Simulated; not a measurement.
# CH₄GeO₂: single points with varied inputs

Aim: run CH₄GeO₂ under a spread of inputs, and see what each costs and gives.

Program: an electronic-structure code, Gaussian basis. Level of theory: the settings change from run to run. These are calculated values, not measurements.

### Step 1. The geometry

An earlier PBE0-D4 in a triple-zeta def2 set relaxation fixed the geometry.

SMILES `[OH][GeH]1[CH2][O]1`, 8 atoms, charge 0, spin multiplicity 1.

Atoms are counted from 1 here; the program's logs count them from 0.

Bond lengths: O1–Ge2 1.764 Å, O1–H5 0.960 Å, Ge2–C3 1.882 Å, Ge2–O4 1.819 Å, Ge2–H6 1.525 Å, C3–O4 1.442 Å, C3–H7 1.090 Å, C3–H8 1.090 Å. Angles: Ge2–O1–H5 113.0°, O1–Ge2–C3 118.1°, O1–Ge2–O4 114.1°, O1–Ge2–H6 113.1°, C3–Ge2–O4 45.8°, C3–Ge2–H6 128.8°, O4–Ge2–H6 113.4°, Ge2–C3–O4 64.8°, Ge2–C3–H7 121.3°, Ge2–C3–H8 118.2°, O4–C3–H7 115.0°, O4–C3–H8 114.7°, H7–C3–H8 113.6°, Ge2–O4–C3 69.4°.

### Step 2. wB97/def2-SVP

Set apart from the defaults: high accuracy.

File in.yaml:

```yaml
crystal:
  periodic: [false, false, false]
  atoms:
    - {symbol: O, position_ang: [-1.684557, 0.608028, -0.705559]}
    - {symbol: Ge, position_ang: [-0.216129, 0.514345, 0.267768]}
    - {symbol: C, position_ang: [1.158097, -0.633836, -0.309935]}
    - {symbol: O, position_ang: [0.283833, -1.181136, 0.697861]}
    - {symbol: H, position_ang: [-2.475190, 0.752392, -0.179825]}
    - {symbol: H, position_ang: [-0.229296, 1.463360, 1.461213]}
    - {symbol: H, position_ang: [2.190281, -0.485341, 0.006243]}
    - {symbol: H, position_ang: [1.065159, -1.094811, -1.293469]}
basis:
  gaussian: {orbitals: def2-SVP}
hamiltonian: {xc: {name: wB97}}
accuracy: high
```

Command:

```console
$ dft run in.yaml --threads 2 --pin off --events-out ev --progress --plain --max-ram 4352MiB
```

What it wrote:

```text
Functional definition: wB97
  name "wB97"
  cite "Chai & Head-Gordon, J. Chem. Phys. 128, 084106 (2008) doi:10.1063/1.2834918"
  cite "Becke, J. Chem. Phys. 107, 8554 (1997) doi:10.1063/1.475007"
  parameter omega = 0.4/bohr
  parameter cx1 = 1.13116
  parameter cx2 = -2.74915
  parameter cx3 = 12.0900
  parameter cx4 = -5.71642
  parameter css1 = -2.55352
  parameter css2 = 11.8926
  parameter css3 = -26.9452
  parameter css4 = 17.0927
  parameter cos1 = 3.99051
  parameter cos2 = -17.0066
  parameter cos3 = 1.07292
  parameter cos4 = 8.88211
  # The coefficients of nought are those of the uniform gas.
  exchange = spin_sum(e_x_unif_sr(omega)*poly(b97_u_x, 1, cx1, cx2, cx3, cx4)) + exact_x_lr(omega)
  correlation = spin_sum(e_c_pw_same_spin*poly(b97_u_same, 1, css1, css2, css3, css4))
      + integral(e_c_pw_opposite_spin*poly(b97_u_opposite, 1, cos1, cos2, cos3, cos4))
2064 factors; integrals over basis functions are off by at most 4.8e-9 eV
493 factors; integrals over basis functions are off by at most 2.3e-9 eV
mean field evaluation 1: about -61698.8428 eV, gradient 6.0e1 eV
mean field evaluation 2: about -61696.6912 eV, gradient 7.3e1 eV
mean field evaluation 4: about -61705.5465 eV, gradient 3.2e0 eV
mean field evaluation 8: about -61705.5696 eV, gradient 2.2e-1 eV
mean field evaluation 16: about -61705.5698 eV, gradient 5.8e-5 eV
mean field -61705.56977069 eV, -2267.6378635355 hartree, gradient 7.5e-8 eV, S^2 0.000000; 0 other end points of the search recorded, 0 dependent functions left out
reference -61705.56976982 eV, -2267.6378635033 hartree; 29, 29 occupied and 65, 65 virtual orbitals, 2064 factors
Total energy: -61705.56976982 eV, -2267.6378635033 hartree
```

Run time: 16 s. Hardware: 2 threads of Arm Neoverse V2, shared host; peak memory 0.47 GiB.

### Step 3. B97/def2-TZVPP

Set apart from the defaults: a grid of angular degree 11, relativity set to none.

Changes to in.yaml since step 2:

```diff
@@ -12,4 +12,3 @@
 basis:
-  gaussian: {orbitals: def2-SVP}
-hamiltonian: {xc: {name: wB97}}
-accuracy: high
+  gaussian: {orbitals: def2-TZVPP, final_grid: {core_spheres: 5, valence_spheres: 4, degree: 11}}
+hamiltonian: {xc: {name: B97}, pseudopotentials: {relativity: none}}
```

Launched as before.

What it wrote (excerpt; [...] marks lines left out):

```text
Functional definition: B97
  name "B97"
  cite "Becke, J. Chem. Phys. 107, 8554 (1997) doi:10.1063/1.475007"
[...]
      + integral(e_c_pw_opposite_spin*poly(b97_u_opposite, cos0, cos1, cos2))
1107 factors; their error is unknown
[...]
mean field -61711.57397754 eV, -2267.8585140676 hartree, gradient 6.5e-5 eV, S^2 0.000000; 0 other end points of the search recorded, 0 dependent functions left out
reference -61711.57399020 eV, -2267.8585145327 hartree; 29, 29 occupied and 168, 168 virtual orbitals, 1107 factors
Total energy: -61711.57399020 eV, -2267.8585145327 hartree
```

It took 3.2 s on 2 threads of Arm Neoverse V2, shared host; peak memory 0.42 GiB.

### Step 4. SPW92/aug-pcseg-2

Options: atoms shaken by 0.08 Å, high accuracy, the search for lower states set to full.

File in.yaml:

```yaml
crystal:
  periodic: [false, false, false]
  atoms:
    - {symbol: O, position_ang: [-1.628201, 0.688227, -0.833774]}
    - {symbol: Ge, position_ang: [-0.088052, 0.463323, 0.196488]}
    - {symbol: C, position_ang: [1.035482, -0.727984, -0.364179]}
    - {symbol: O, position_ang: [0.351988, -1.229379, 0.702621]}
    - {symbol: H, position_ang: [-2.511531, 0.764873, -0.199665]}
    - {symbol: H, position_ang: [-0.338790, 1.400837, 1.334281]}
    - {symbol: H, position_ang: [2.262284, -0.606109, 0.052429]}
    - {symbol: H, position_ang: [1.058724, -1.188403, -1.168122]}
basis:
  gaussian: {orbitals: aug-pcseg-2}
hamiltonian: {xc: {name: SPW92}}
accuracy: high
scf: {lower_state_search: full}
```

Launched as before.

What it wrote:

```text
Functional definition: SPW92
  name "SPW92"
  cite "Dirac, Proc. Camb. Phil. Soc. 26, 376 (1930) doi:10.1017/S0305004100016108"
  cite "Slater, Phys. Rev. 81, 385 (1951) doi:10.1103/PhysRev.81.385"
  cite "Perdew & Wang, Phys. Rev. B 45, 13244 (1992) doi:10.1103/PhysRevB.45.13244"
  exchange = slater_x
  correlation = pw_c
4351 factors; integrals over basis functions are off by at most 4.6e-9 eV
mean field evaluation 1: about -61571.2791 eV, gradient 1.0e2 eV
mean field evaluation 2: about -61571.2769 eV, gradient 1.0e2 eV
mean field evaluation 4: about -61584.4933 eV, gradient 5.4e1 eV
mean field evaluation 8: about -61590.3509 eV, gradient 1.9e0 eV
mean field evaluation 16: about -61590.3556 eV, gradient 8.4e-4 eV
mean field evaluation 32: about -61551.2577 eV, gradient 7.5e1 eV
mean field -61590.35563633 eV, -2263.4038221926 hartree, gradient 1.5e-8 eV, S^2 0.000000; 1 other end points of the search recorded, 0 dependent functions left out
reference -61590.35564246 eV, -2263.4038224181 hartree; 29, 29 occupied and 260, 260 virtual orbitals, 4351 factors
Total energy: -61590.35564246 eV, -2263.4038224181 hartree
```

Wall time 36 s (2 threads of Arm Neoverse V2, shared host); peak memory 2.4 GiB.

### Step 5. r2SCANh/def2-mTZVP

Set apart from the defaults: atoms shaken by 0.08 Å, D4 dispersion, the search for lower states set to light.

File in.yaml:

```yaml
crystal:
  periodic: [false, false, false]
  atoms:
    - {symbol: O, position_ang: [-1.653092, 0.651846, -0.702813]}
    - {symbol: Ge, position_ang: [-0.119335, 0.536285, 0.282709]}
    - {symbol: C, position_ang: [1.288152, -0.711754, -0.316188]}
    - {symbol: O, position_ang: [0.301794, -1.085199, 0.870196]}
    - {symbol: H, position_ang: [-2.439915, 0.716225, -0.128680]}
    - {symbol: H, position_ang: [-0.266353, 1.485935, 1.522484]}
    - {symbol: H, position_ang: [2.151403, -0.640677, -0.019328]}
    - {symbol: H, position_ang: [1.057134, -1.068611, -1.257898]}
basis:
  gaussian: {orbitals: def2-mTZVP}
hamiltonian: {xc: {name: r2SCANh}, dispersion: d4}
scf: {lower_state_search: light}
```

Same command.

What it wrote (excerpt; [...] marks lines left out):

```text
Functional definition: r2SCANh
  name "r2SCANh"
  cite "Bursch, Neugebauer, Ehlert & Grimme, J. Chem. Phys. 156, 134105 (2022) doi:10.1063/5.0086040"
  cite "Furness, Kaplan, Ning, Perdew & Sun, J. Phys. Chem. Lett. 11, 8208 (2020) doi:10.1021/acs.jpclett.0c02405"
  cite "Furness, Kaplan, Ning, Perdew & Sun, J. Phys. Chem. Lett. 11, 9248 (2020) doi:10.1021/acs.jpclett.0c03077"
  parent r2scan
[...]
1042 factors; their error is unknown
[...]
mean field -61710.84197880 eV, -2267.8316136098 hartree, gradient 6.6e-5 eV, S^2 0.000000; 0 other end points of the search recorded, 0 dependent functions left out
reference -61710.84198789 eV, -2267.8316139439 hartree; 29, 29 occupied and 86, 86 virtual orbitals, 1042 factors
Total energy: -61710.87551151 eV, -2267.8328459142 hartree
```

Wall time 3.9 s (2 threads of Arm Neoverse V2, shared host); peak memory 0.25 GiB.

### Step 6. RPBE/def2-mTZVPP

Set apart from the defaults: atoms shaken by 0.03 Å.

File in.yaml:

```yaml
crystal:
  periodic: [false, false, false]
  atoms:
    - {symbol: O, position_ang: [-1.584916, 0.620639, -0.673798]}
    - {symbol: Ge, position_ang: [-0.237010, 0.536076, 0.276752]}
    - {symbol: C, position_ang: [1.138161, -0.596210, -0.308572]}
    - {symbol: O, position_ang: [0.246702, -1.183420, 0.700939]}
    - {symbol: H, position_ang: [-2.451236, 0.771967, -0.221739]}
    - {symbol: H, position_ang: [-0.214682, 1.418614, 1.458317]}
    - {symbol: H, position_ang: [2.188609, -0.525142, 0.034866]}
    - {symbol: H, position_ang: [1.082628, -1.147173, -1.274176]}
basis:
  gaussian: {orbitals: def2-mTZVPP}
hamiltonian: {xc: {name: RPBE}}
output: {forces: true}
```

The command is unchanged.

What it wrote (excerpt; [...] marks lines left out):

```text
Functional definition: RPBE
  name "RPBE"
  cite "Hammer, Hansen & Nørskov, Phys. Rev. B 59, 7413 (1999) doi:10.1103/PhysRevB.59.7413"
  cite "Perdew, Burke & Ernzerhof, Phys. Rev. Lett. 77, 3865 (1996) doi:10.1103/PhysRevLett.77.3865"
[...]
1061 factors; their error is unknown
[...]
mean field -61712.36456992 eV, -2267.8875678016 hartree, gradient 6.1e-5 eV, S^2 0.000000; 0 other end points of the search recorded, 0 dependent functions left out
[...]
reference -61712.36460112 eV, -2267.8875689480 hartree; 29, 29 occupied and 94, 94 virtual orbitals, 1061 factors
Total energy: -61712.36460112 eV, -2267.8875689480 hartree
Atom 0 at    -1.584916     0.620639    -0.673798 Å, force    -4.977603     0.496300    -2.545573 eV/Å
Atom 1 at    -0.237010     0.536076     0.276752 Å, force     3.460582    -0.179179     1.983985 eV/Å
Atom 2 at     1.138161    -0.596210    -0.308572 Å, force     1.031594    -1.171727    -0.452981 eV/Å
Atom 3 at     0.246702    -1.183420     0.700939 Å, force     0.000164    -0.531550     0.408502 eV/Å
Atom 4 at    -2.451236     0.771967    -0.221739 Å, force     0.719025    -0.113296    -0.416675 eV/Å
Atom 5 at    -0.214682     1.418614     1.458317 Å, force     0.029032     0.789139     0.955922 eV/Å
Atom 6 at     2.188609    -0.525142     0.034866 Å, force    -0.186300     0.238703    -0.063933 eV/Å
Atom 7 at     1.082628    -1.147173    -1.274176 Å, force    -0.076494     0.471610     0.130753 eV/Å
Dipole moment:    -0.174143     0.500082     0.038527 e Å
```

It took 1.8 s on 2 threads of Arm Neoverse V2, shared host.

Largest force 5.613 eV/Å, dipole 2.55 D.

### Step 7. B2PLYP/def2-SVPD

Set apart from the defaults: a grid of angular degree 47.

File in.yaml:

```yaml
crystal:
  periodic: [false, false, false]
  atoms:
    - {symbol: O, position_ang: [-1.684557, 0.608028, -0.705559]}
    - {symbol: Ge, position_ang: [-0.216129, 0.514345, 0.267768]}
    - {symbol: C, position_ang: [1.158097, -0.633836, -0.309935]}
    - {symbol: O, position_ang: [0.283833, -1.181136, 0.697861]}
    - {symbol: H, position_ang: [-2.475190, 0.752392, -0.179825]}
    - {symbol: H, position_ang: [-0.229296, 1.463360, 1.461213]}
    - {symbol: H, position_ang: [2.190281, -0.485341, 0.006243]}
    - {symbol: H, position_ang: [1.065159, -1.094811, -1.293469]}
basis:
  gaussian: {orbitals: def2-SVPD, final_grid: {core_spheres: 20, valence_spheres: 16, degree: 47}}
hamiltonian: {xc: {name: B2PLYP}}
output: {forces: true}
```

The command is unchanged.

What it wrote (excerpt; [...] marks lines left out):

```text
Functional definition: B2PLYP
  name "B2PLYP"
  cite "Grimme, J. Chem. Phys. 124, 034108 (2006) doi:10.1063/1.2148954"
  cite "Becke, Phys. Rev. A 38, 3098 (1988) doi:10.1103/PhysRevA.38.3098"
  cite "Lee, Yang & Parr, Phys. Rev. B 37, 785 (1988) doi:10.1103/PhysRevB.37.785"
[...]
1329 factors; integrals over basis functions are off by at most 1.3e-3 eV
[...]
mean field -61681.27221543 eV, -2266.7449448490 hartree, gradient 2.7e-6 eV, S^2 0.000000; 0 other end points of the search recorded, 0 dependent functions left out
12 core orbitals not correlated: weight in the atoms' cores, before any rotation towards them, 1.000 or more for the frozen orbitals, at most 0.000 for the correlated occupied ones
reference -61681.27238015 eV, -2266.7449509025 hartree; 17, 17 occupied and 107, 107 virtual orbitals, 1329 factors
second order -25.98809154 eV of doubles, -0.00000000 eV of singles
[...]
Total energy: -61688.28916487 eV, -2267.0028129847 hartree
Atom 0 at    -1.684557     0.608028    -0.705559 Å, force    -0.205980     0.013465    -0.292271 eV/Å
Atom 1 at    -0.216129     0.514345     0.267768 Å, force     0.113056     0.596127     0.309028 eV/Å
Atom 2 at     1.158097    -0.633836    -0.309935 Å, force     0.210174     0.103101    -0.218548 eV/Å
Atom 3 at     0.283833    -1.181136     0.697861 Å, force    -0.053174    -0.585561     0.360782 eV/Å
Atom 4 at    -2.475190     0.752392    -0.179825 Å, force    -0.275846     0.044490     0.040980 eV/Å
Atom 5 at    -0.229296     1.463360     1.461213 Å, force     0.000947    -0.042430    -0.072841 eV/Å
Atom 6 at     2.190281    -0.485341     0.006243 Å, force     0.210544    -0.008733     0.062730 eV/Å
Atom 7 at     1.065159    -1.094811    -1.293469 Å, force     0.000280    -0.120459    -0.189860 eV/Å
Dipole moment:    -0.019140     0.493592     0.087852 e Å
```

Run time: 20 s. Hardware: 2 threads of Arm Neoverse V2, shared host; peak memory 0.5 GiB.

Largest force 0.690 eV/Å, dipole 2.41 D.

### Step 8. PBE-QIDH/def2-SVP

Set apart from the defaults: coordinates scaled by 1.12.

File in.yaml:

```yaml
crystal:
  periodic: [false, false, false]
  atoms:
    - {symbol: O, position_ang: [-1.886704, 0.680991, -0.790226]}
    - {symbol: Ge, position_ang: [-0.242064, 0.576066, 0.299901]}
    - {symbol: C, position_ang: [1.297069, -0.709897, -0.347127]}
    - {symbol: O, position_ang: [0.317893, -1.322873, 0.781605]}
    - {symbol: H, position_ang: [-2.772213, 0.842679, -0.201404]}
    - {symbol: H, position_ang: [-0.256811, 1.638964, 1.636559]}
    - {symbol: H, position_ang: [2.453115, -0.543582, 0.006993]}
    - {symbol: H, position_ang: [1.192978, -1.226189, -1.448685]}
basis:
  gaussian: {orbitals: def2-SVP}
hamiltonian: {xc: {name: PBE-QIDH}}
```

Launched as before.

What it wrote (excerpt; [...] marks lines left out):

```text
Functional definition: PBE-QIDH
  name "PBE-QIDH"
  cite "Brémond, Sancho-García, Pérez-Jiménez & Adamo, J. Chem. Phys. 141, 031101 (2014) doi:10.1063/1.4890314"
  cite "Perdew, Burke & Ernzerhof, Phys. Rev. Lett. 77, 3865 (1996) doi:10.1103/PhysRevLett.77.3865"
[...]
924 factors; integrals over basis functions are off by at most 1.4e-3 eV
[...]
mean field -61667.64914869 eV, -2266.2443063803 hartree, gradient 5.9e-6 eV, S^2 0.000000; 0 other end points of the search recorded, 0 dependent functions left out
12 core orbitals not correlated: weight in the atoms' cores, before any rotation towards them, 1.000 or more for the frozen orbitals, at most 0.000 for the correlated occupied ones
reference -61667.64915892 eV, -2266.2443067566 hartree; 17, 17 occupied and 65, 65 virtual orbitals, 924 factors
second order -24.08784738 eV of doubles, -0.00000000 eV of singles
Total energy: -61675.67844138 eV, -2266.5393774445 hartree
```

Run time: 2.6 s. Hardware: 2 threads of Arm Neoverse V2, shared host.

### Step 9. wB97X/def2-TZVPP

Set apart from the defaults: charge +1, multiplicity 2, restricted open-shell orbitals, the search for lower states set to full.

File in.yaml:

```yaml
crystal:
  periodic: [false, false, false]
  atoms:
    - {symbol: O, position_ang: [-1.684557, 0.608028, -0.705559]}
    - {symbol: Ge, position_ang: [-0.216129, 0.514345, 0.267768]}
    - {symbol: C, position_ang: [1.158097, -0.633836, -0.309935]}
    - {symbol: O, position_ang: [0.283833, -1.181136, 0.697861]}
    - {symbol: H, position_ang: [-2.475190, 0.752392, -0.179825]}
    - {symbol: H, position_ang: [-0.229296, 1.463360, 1.461213]}
    - {symbol: H, position_ang: [2.190281, -0.485341, 0.006243]}
    - {symbol: H, position_ang: [1.065159, -1.094811, -1.293469]}
basis:
  gaussian: {orbitals: def2-TZVPP}
total_charge: 1
magnetization: {spin_polarized: false, initial_magnetization: 1}
hamiltonian: {xc: {name: wB97X}}
scf: {lower_state_search: full}
```

The command is unchanged.

What it wrote (excerpt; [...] marks lines left out):

```text
Functional definition: wB97X
  name "wB97X"
  cite "Chai & Head-Gordon, J. Chem. Phys. 128, 084106 (2008) doi:10.1063/1.2834918"
  cite "Becke, J. Chem. Phys. 107, 8554 (1997) doi:10.1063/1.475007"
[...]
  # The coefficients of nought are those of the uniform gas.
[...]
      + exact_x_lr(omega)
[...]
      + integral(e_c_pw_opposite_spin*poly(b97_u_opposite, 1, cos1, cos2, cos3, cos4))
1107 factors; their error is unknown
239 factors; integrals over basis functions are off by at most 7.0e-6 eV
[...]
mean field -61706.32029787 eV, -2267.6654449006 hartree, gradient 1.2e-5 eV, S^2 0.750000; 8 other end points of the search recorded, 0 dependent functions left out
reference -61706.32027107 eV, -2267.6654439159 hartree; 29, 28 occupied and 168, 169 virtual orbitals, 1107 factors
Total energy: -61706.32027107 eV, -2267.6654439159 hartree
```

Run time: 90 s. Hardware: 2 threads of Arm Neoverse V2, shared host; peak memory 0.98 GiB.

### Step 10. SPW92/def2-TZVPD

Changes to in.yaml since step 9:

```diff
@@ -12,6 +12,4 @@
 basis:
-  gaussian: {orbitals: def2-TZVPP}
-total_charge: 1
-magnetization: {spin_polarized: false, initial_magnetization: 1}
-hamiltonian: {xc: {name: wB97X}}
-scf: {lower_state_search: full}
+  gaussian: {orbitals: def2-TZVPD}
+hamiltonian: {xc: {name: SPW92}}
+output: {forces: true}
```

Same command.

What it wrote (excerpt; [...] marks lines left out):

```text
Functional definition: SPW92
  name "SPW92"
  cite "Dirac, Proc. Camb. Phil. Soc. 26, 376 (1930) doi:10.1017/S0305004100016108"
  cite "Slater, Phys. Rev. 81, 385 (1951) doi:10.1103/PhysRev.81.385"
  cite "Perdew & Wang, Phys. Rev. B 45, 13244 (1992) doi:10.1103/PhysRevB.45.13244"
[...]
1119 factors; their error is unknown
[...]
mean field -61590.88404341 eV, -2263.4232407948 hartree, gradient 4.4e-5 eV, S^2 0.000000; 0 other end points of the search recorded, 0 dependent functions left out
[...]
reference -61590.88409467 eV, -2263.4232426786 hartree; 29, 29 occupied and 178, 178 virtual orbitals, 1119 factors
Total energy: -61590.88409467 eV, -2263.4232426786 hartree
Atom 0 at    -1.684557     0.608028    -0.705559 Å, force     0.649498    -0.162168    -0.354823 eV/Å
Atom 1 at    -0.216129     0.514345     0.267768 Å, force     0.020659     0.060304    -0.158955 eV/Å
Atom 2 at     1.158097    -0.633836    -0.309935 Å, force    -0.427149     0.021628     0.294730 eV/Å
Atom 3 at     0.283833    -1.181136     0.697861 Å, force     0.054596    -0.001058    -0.022890 eV/Å
Atom 4 at    -2.475190     0.752392    -0.179825 Å, force    -0.562899     0.105772     0.379276 eV/Å
Atom 5 at    -0.229296     1.463360     1.461213 Å, force    -0.004615     0.006169     0.086563 eV/Å
Atom 6 at     2.190281    -0.485341     0.006243 Å, force     0.334711     0.089760     0.114088 eV/Å
Atom 7 at     1.065159    -1.094811    -1.293469 Å, force    -0.064801    -0.120408    -0.337988 eV/Å
Dipole moment:    -0.029873     0.439636     0.097670 e Å
```

Run time: 2.5 s. Hardware: 2 threads of Arm Neoverse V2, shared host.

Largest force 0.758 eV/Å, dipole 2.17 D.

### Step 11. The runs in one table

```
             level  charge  multiplicity  geometry  functions  energy (eV)   time
     wB97/def2-SVP       0             1   relaxed         94   -61705.570   16 s
    B97/def2-TZVPP       0             1   relaxed        197   -61711.574  3.2 s
 SPW92/aug-pcseg-2       0             1    shaken        289   -61590.356   36 s
r2SCANh/def2-mTZVP       0             1    shaken        115   -61710.876  3.9 s
  RPBE/def2-mTZVPP       0             1    shaken        123   -61712.365  1.8 s
  B2PLYP/def2-SVPD       0             1   relaxed        136   -61688.289   20 s
 PBE-QIDH/def2-SVP       0             1    scaled         94   -61675.678  2.6 s
  wB97X/def2-TZVPP       1             2   relaxed        197   -61706.320   90 s
  SPW92/def2-TZVPD       0             1   relaxed        207   -61590.884  2.5 s
```

### Step 12. Outcome

| quantity | value |
| --- | --- |
| runs | 9 |
| quickest | RPBE/def2-mTZVPP, 1.8 s |
| slowest | wB97X/def2-TZVPP, 90 s |
| spread of total energies, same state and geometry | 120.7 eV |
| dipole, same state and geometry | 2.17 to 2.41 D |

Run time spans a factor of 50, from RPBE/def2-mTZVPP to wB97X/def2-TZVPP. The jobs differ in tasks and options as well as level. Total energies at one charge and spin differ by 121 eV between levels, so only differences within one level mean anything. At the PBE0-D4/def2-TZVP geometry and in the same state, runs without warnings or point charges leave forces up to 0.76 eV/Å (SPW92/def2-TZVPD), against 5.6 eV/Å where the atoms were moved.
